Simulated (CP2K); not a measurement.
MoRh under changes of volume

One of the cells (15.015 Å³/atom); the others are scaled copies at fixed shape and fractional positions:

```
Rh Mo
1.0
     2.79543    0.00000    0.00000
    -1.39772    2.42092    0.00000
     0.00000    0.00000    4.43737
Rh Mo
1 1
Direct
  0.33333 0.66667 0.00000
  0.00000 0.00000 0.50000
```

The cell comes from a database or a generator and needn't be the stable form of this composition.

- Program: CP2K 2026.2
- Functional: PBEsol
- Potentials or basis: POTENTIAL_UZH Rh GTH-PBE-q17, Mo GTH-PBE-q14; TZVP-MOLOPT-PBE-GTH basis
- Density cutoff: 6123 eV
- k mesh: 11 × 11 × 6
- Occupations: fermi-dirac, width 0.05 eV
- Spin: no spin polarisation

```tsv
volume (Å³/atom)	energy over the lowest point (meV/atom)	pressure (GPa)
14.114	7.03	7.1
14.414	0.00	0.6
14.715	4.49	-5.2
15.015	19.21	-10.3
15.315	?	?
15.616	74.91	-18.9
15.916	113.96	-22.5
```

Problem. What does the run at 15.315 Å³/atom give?

Solution. Energy over the lowest point 43.03 meV/atom; pressure -14.9 GPa.

Worked out: A Birch-Murnaghan fit of order 3 (a polynomial in V^(-2/3)) to the other rows has its minimum at 14.44 Å³/atom with B0 = V·E''(V) = 292 GPa and B' = 4.7 at fixed shape and positions, which overstates the stiffness. It gives 42.97 meV/atom at 15.315 Å³/atom, against the run's 43.03, and -dE/dV = -14.9 GPa, against -14.9.

Energies are extrapolated to zero smearing.

Caveats: the potentials were made for another functional, which shifts forces and pressure; the basis of atomic orbitals isn't converged, which shifts pressures, moduli and gaps.

Timing: 7 timed runs behind this (PBEsol single point; inputs of 2 atoms) took 1.9 to 2.9 min of wall time each (median 2.2 min), on one thread of Arm Neoverse V1. Launch command: `OMP_NUM_THREADS=1 cp2k.psmp -i morh_eos.inp -o morh_eos.out`. The hosts were shared with other jobs.
